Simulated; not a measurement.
# MoRu5: a closer look at a trial structure, part 3 of 3

This session takes a relaxed cell of MoRu5 and sets out to see whether it has a gap, which orbitals make up the states near it and how charge is shared, tighten the relaxation and compute its phonons.

DFT PBE, scalar-relativistic, plane waves, PAW. The steps go on from the part before.

## Step 5: Zone-centre modes

The input, input.yaml:

```yaml
crystal:
  lattice:
    - [4.7540249068, 0.0, 0.0]
    - [-2.3770124534, 4.1171063395, 0.0]
    - [0.0, 0.0, 4.3241152919]
  atoms:
    - { symbol: Mo, position: [0.0, 0.0, 0.0] }
    - { symbol: Ru, position: [0.3333333333, 0.6666666667, 0.0] }
    - { symbol: Ru, position: [0.6666666667, 0.3333333333, 0.0] }
    - { symbol: Ru, position: [0.6619859419, 0.6619859419, 0.5] }
    - { symbol: Ru, position: [0.3380140581, 0.0, 0.5] }
    - { symbol: Ru, position: [0.0, 0.3380140581, 0.5] }
basis:
  ecutwfc: 420
kpoints:
  mp_grid: { grid: [12, 12, 10] }
hamiltonian:
  xc: pbe
scf:
  occupations: { method: fermi_dirac, width: 0.15 }
output:
  eigenvalues: true
phonons:
  method: dfpt
  eigenvectors: true
```

Launch:

```
$ dft run input.yaml --threads 1 --pin off --max-ram 2560MiB --backend cpu --events-out ev --progress --plain --runs-dir out
```

The log of the run:

```text
Warning: RAYON_NUM_THREADS=1 ignored (pool sized by the plan → 1); use --threads N
band count auto-derived: 59 (N_el = 94.0; filled up to band 47; 57 by the electrons, moments and atoms)
zone centre: on kpoints.mp_grid the ground state, and the responses unless they are solved on pairs of k-points, stand on 444 of the mesh's 1440 k-points, reduced under 2 symmetry operations, with k and −k counted as one. Each operation leaves every solved displacement unchanged or reverses it
Engine: dft, x86_64-unknown-linux-gnu
Pseudopotentials: kind: paw
Pseudopotential: Mo, paw, valence charge 14, recommended cutoff 420 eV (normal), Mo.paw
Pseudopotential: Ru, paw, valence charge 16, recommended cutoff 420 eV (normal), Ru.paw
Functional definition: PBE
  parameter kappa = 0.804
  parameter beta = 0.06672455060314922
  exchange = pbe_x(kappa = kappa, mu = beta*pi^2/3)
  correlation = pbe_c(beta = beta)
Crystal: 6 atoms, lattice volume = 84.635 Å³
Basis set: ecut = 420 eV, 1653 PW (Γ), exchange–correlation on 64×64×60 points (8 copies of the dense FFT grid, shifted against one another)
Bands: 59, of which v1, the nominal top of the filled ones, is band 47 counted from 1 (46 counted from 0)
Symmetry: 12 space group operations
k-points: 444 of 1440 (irreducible under 2 space group operations, time reversal used)
Non-local potential: Mo, projectors of the file, l = 0: 3, l = 1: 2, l = 2: 2, l = 3: 1
Non-local potential: Ru, projectors of the file, l = 0: 3, l = 1: 2, l = 2: 2, l = 3: 1
PAW form: soft (Blöchl's): semilocal exchange-correlation on the pseudo side does not see the compensation charge
PAW one-centre angular grid: Mo, 590 points (default); XC on 64 Gauss nodes
PAW one-centre angular grid: Ru, 590 points (default); XC on 64 Gauss nodes
Initial density: superposition of atomic densities (neutral atoms: chi_scale 0, normalization atom), corrected by the library's trained network
Initial wavefunctions: pseudopotential atomic-orbital guess
Functional: x = pbe(κ = 0.804, μ = 0.2195149727645171), c = pbe(β = 0.06672455060314922)
SCF iter   1: F=—  HF=-34349.844604 eV  |F-HF|=—  |Δ(HF+E_count)|=         —  Δρ=1.04e-2  dr2=9.96e-2  ethr=1.77e-3  ⟨swp⟩=5.2  Hψ=82129  notcnv=0
preconditioner: auto → Kerker (q_TF=auto, 2.776 Å⁻¹)  [metal: Δε(μ)=0.001 eV  Ē_g=5.433 eV  σ=0.150 eV  W_gap=0.00  n_scr=26 (ndim 8)  ℏωp=27.4 eV  f_vac=0.000  D(μ)=5.19/eV (n_scr^D=58)]
SCF iter   2: F=—  HF=-34349.846502 eV  |F-HF|=—  |Δ(HF+E_count)|=   1.90e-3  Δρ=5.77e-3  dr2=3.16e-2  ethr=1.06e-4  ⟨swp⟩=1.0  Hψ=30218  notcnv=0
SCF iter   3: F=—  HF=-34349.846298 eV  |F-HF|=—  |Δ(HF+E_count)|=   2.03e-4  Δρ=5.93e-4  dr2=2.40e-4  ethr=3.36e-5  ⟨swp⟩=1.2  Hψ=26439  notcnv=0
SCF iter   4: F=—  HF=-34349.846287 eV  |F-HF|=—  |Δ(HF+E_count)|=   1.10e-5  Δρ=1.14e-4  dr2=7.23e-6  ethr=2.55e-7  ⟨swp⟩=2.1  Hψ=46451  notcnv=0
SCF iter   5: F=—  HF=-34349.846293 eV  |F-HF|=—  |Δ(HF+E_count)|=   5.40e-6  Δρ=3.88e-5  dr2=1.43e-6  ethr=7.69e-9  ⟨swp⟩=2.0  Hψ=36929  notcnv=0
SCF iter   6: F=—  HF=-34349.846292 eV  |F-HF|=—  |Δ(HF+E_count)|=   1.20e-8  Δρ=9.08e-6  dr2=4.14e-8  ethr=1.52e-9  ⟨swp⟩=2.1  Hψ=43363  notcnv=0
SCF iter   7: F=—  HF=-34349.846292 eV  |F-HF|=—  |Δ(HF+E_count)|=   6.08e-9  Δρ=1.91e-6  dr2=1.88e-9  ethr=4.40e-11  ⟨swp⟩=2.0  Hψ=46403  notcnv=0
SCF iter   8: F=—  HF=-34349.846292 eV  |F-HF|=—  |Δ(HF+E_count)|=  2.76e-10  Δρ=2.84e-7  dr2=6.27e-11  ethr=2.00e-12  ⟨swp⟩=2.1  Hψ=36995  notcnv=0
SCF iter   9: F=-34349.846292 eV  HF=-34349.846292 eV  |F-HF|=7.28e-12  |Δ(HF+E_count)|=    0.00e0  Δρ=6.39e-8  dr2=2.86e-12  ethr=1.00e-12  ⟨swp⟩=5.0  Hψ=103713  notcnv=0
SCF 1 converged in 9 iterations: F = -34349.846292 eV  dr2 = 2.86e-12
DFPT response loops at Γ: preconditioner auto → Kerker (q_TF=auto, 2.776 Å⁻¹) (partly filled bands, converged f_vac=0.000); β = 1.00, the filter's whole step (`scf.mixing.beta` (0.50) is not read by the response loops under this deck's `scf.mixing.preconditioner`; to damp them name `kerker` or `kerker_dos`, under which they read `scf.mixing.beta`, and type it under 1.00, their step now; both keys bind the ground state too); Broyden in place of MSR1
the run's response loops start from zero, take more passes and end by a threshold: the memory limit or budget leaves too little room for the subspace of the ground state's own states beside the solves, or none could be made (phonons.method)
Step cancelled. What follows is not a result of the run: it is the report of the last solve that finished, which converged after 9 SCF iterations.
Free energy (F): -34349.846292 eV
Harris-Foulkes:  -34349.846292 eV  (|F-HF|=7.28e-12)
Internal energy: -34349.454061 eV  (E = F + TS)
E sigma→0 (E₀):  -34349.650177 eV
Entropy (-TS):   -0.392232 eV (-65.372 meV/atom)
Fermi energy:    22.532730 eV
--- Per-component energies (eV) ---
  E_band       = -358.645302
  E_kinetic    = 3011.366726
  E_local      = -7241.245421  (includes V_loc(G=0)·N_el)
  E_nonlocal   = 1857.609986
  E_hartree    = 2345.450477
  E_xc         = -1136.197874
  E_vxc        = -1425.093813  (∫ρ·V_xc dr)
  E_paw        = -20504.788514  (= ΣΔE_a)
  E_vpaw       = -1252.182865  (= ΣTr[D̂ρ^β])
  E_aug_tail   = -0.000878  (compensation charges beyond the density's cutoff)
  E_ewald      = -12681.648564
  E_smearing   = -0.392232  (= −TS)
  E_closure    = 0.000000  (closes the sum)
  Σ components = -34349.846292   (vs F -34349.846292, Δ=0.00e0)
--- Band table (eV; the first three rows and the last of 444) ---
  k-point 0: bands = ["-50.3300", "-50.1730", "-50.1719", "-50.1719", "-50.1634", "-38.3464", "-20.7136", "-20.4700", "-20.4700", "-20.4121", "-20.3053", "-20.2440", "-20.2440", "-20.2058", "-20.1801", "-20.1801", "-20.0481", "-20.0481", "-19.8798", "-19.8798", "-19.8452", "-12.4467", "-12.4283", "-12.4283", "14.9240", "16.7564", "17.3725", "17.3725", "18.4886", "18.6387", "18.6387", "18.6615", "19.1273", "19.1273", "19.8258", "20.1660", "20.1793", "20.1793", "20.3016", "20.3016", "20.5745", "21.0318", "21.0318", "21.5412", "21.5412", "21.9637", "21.9637", "23.5796", "23.9331", "23.9331", "24.0348", "24.0348", "24.0794", "24.6798", "24.8944", "24.8944", "29.2979", "29.5161", "29.5161"]
  k-point 1: bands = ["-50.3265", "-50.1766", "-50.1719", "-50.1719", "-50.1634", "-38.3465", "-20.6954", "-20.4694", "-20.4694", "-20.4506", "-20.3072", "-20.2841", "-20.2841", "-20.1664", "-20.1464", "-20.1464", "-20.0409", "-20.0409", "-19.8812", "-19.8812", "-19.8623", "-12.4475", "-12.4277", "-12.4277", "15.0352", "16.7930", "17.4500", "17.4500", "18.4413", "18.6012", "18.6012", "18.6463", "19.1355", "19.1355", "19.8475", "20.1026", "20.1026", "20.1510", "20.3340", "20.3340", "20.5184", "20.9633", "20.9633", "21.6786", "21.6786", "21.9447", "21.9447", "23.6076", "23.7055", "23.8114", "23.8114", "24.0519", "24.0519", "24.7331", "24.7440", "24.7440", "29.3752", "29.7374", "29.7374"]
  k-point 2: bands = ["-50.3163", "-50.1869", "-50.1718", "-50.1718", "-50.1634", "-38.3468", "-20.6442", "-20.5199", "-20.4719", "-20.4719", "-20.3318", "-20.3318", "-20.3113", "-20.1218", "-20.1218", "-20.0946", "-20.0115", "-20.0115", "-19.9117", "-19.8849", "-19.8849", "-12.4497", "-12.4262", "-12.4262", "15.3560", "16.8904", "17.6730", "17.6730", "18.3238", "18.5047", "18.5047", "18.6032", "19.1523", "19.1523", "19.9020", "19.9973", "19.9973", "20.1185", "20.3530", "20.3530", "20.3683", "20.8053", "20.8053", "21.8472", "21.8472", "22.0504", "22.0504", "22.8146", "23.4009", "23.4009", "23.6720", "24.0471", "24.0471", "24.5380", "24.5380", "24.8422", "29.6062", "30.1720", "30.1720"]
  k-point 443: bands = ["-50.2206", "-50.2134", "-50.2083", "-50.1858", "-50.1828", "-38.3485", "-20.6973", "-20.5535", "-20.5108", "-20.4634", "-20.3358", "-20.3008", "-20.0969", "-20.0616", "-20.0579", "-20.0548", "-20.0306", "-20.0075", "-19.9926", "-19.9788", "-19.9743", "-12.4552", "-12.4327", "-12.4165", "16.8895", "16.9225", "17.7926", "17.7927", "17.8879", "17.9232", "18.3893", "18.5086", "19.0787", "19.3105", "19.3335", "19.3894", "19.6801", "19.7669", "20.0118", "20.0797", "21.3054", "21.3561", "21.4358", "21.6538", "21.8718", "22.0911", "23.1229", "23.4971", "23.6185", "23.6526", "24.2122", "24.2783", "24.6351", "24.7707", "24.9234", "25.1809", "25.3320", "25.6548", "26.1187"]
End of that report.
Error: SIGTERM received: cancelled by the caller after 3 completed zone-centre DFPT responses
```

Wall time 26 min (1 thread of Intel Xeon Platinum 8259CL at 2.50GHz (Skylake/Cascade Lake), shared host).

Time ran out before the run ended; nothing from it is used below.

## Step 6: What came out

What follows sums up all 3 parts.

| quantity | value |
| --- | --- |
| gap | none (metal) |
| states at the Fermi level | 5.04 per eV per cell |
| Bader charges | Mo +0.75, Ru -0.17 to -0.14 e |

**Reading.** Bands cross the Fermi level: a metal at this level of theory. Of the projected weight within 0.25 eV of the Fermi level, the largest part is Ru 4d (82 %). Charge transfer between the atoms is moderate (Bader charges up to 0.8 e).
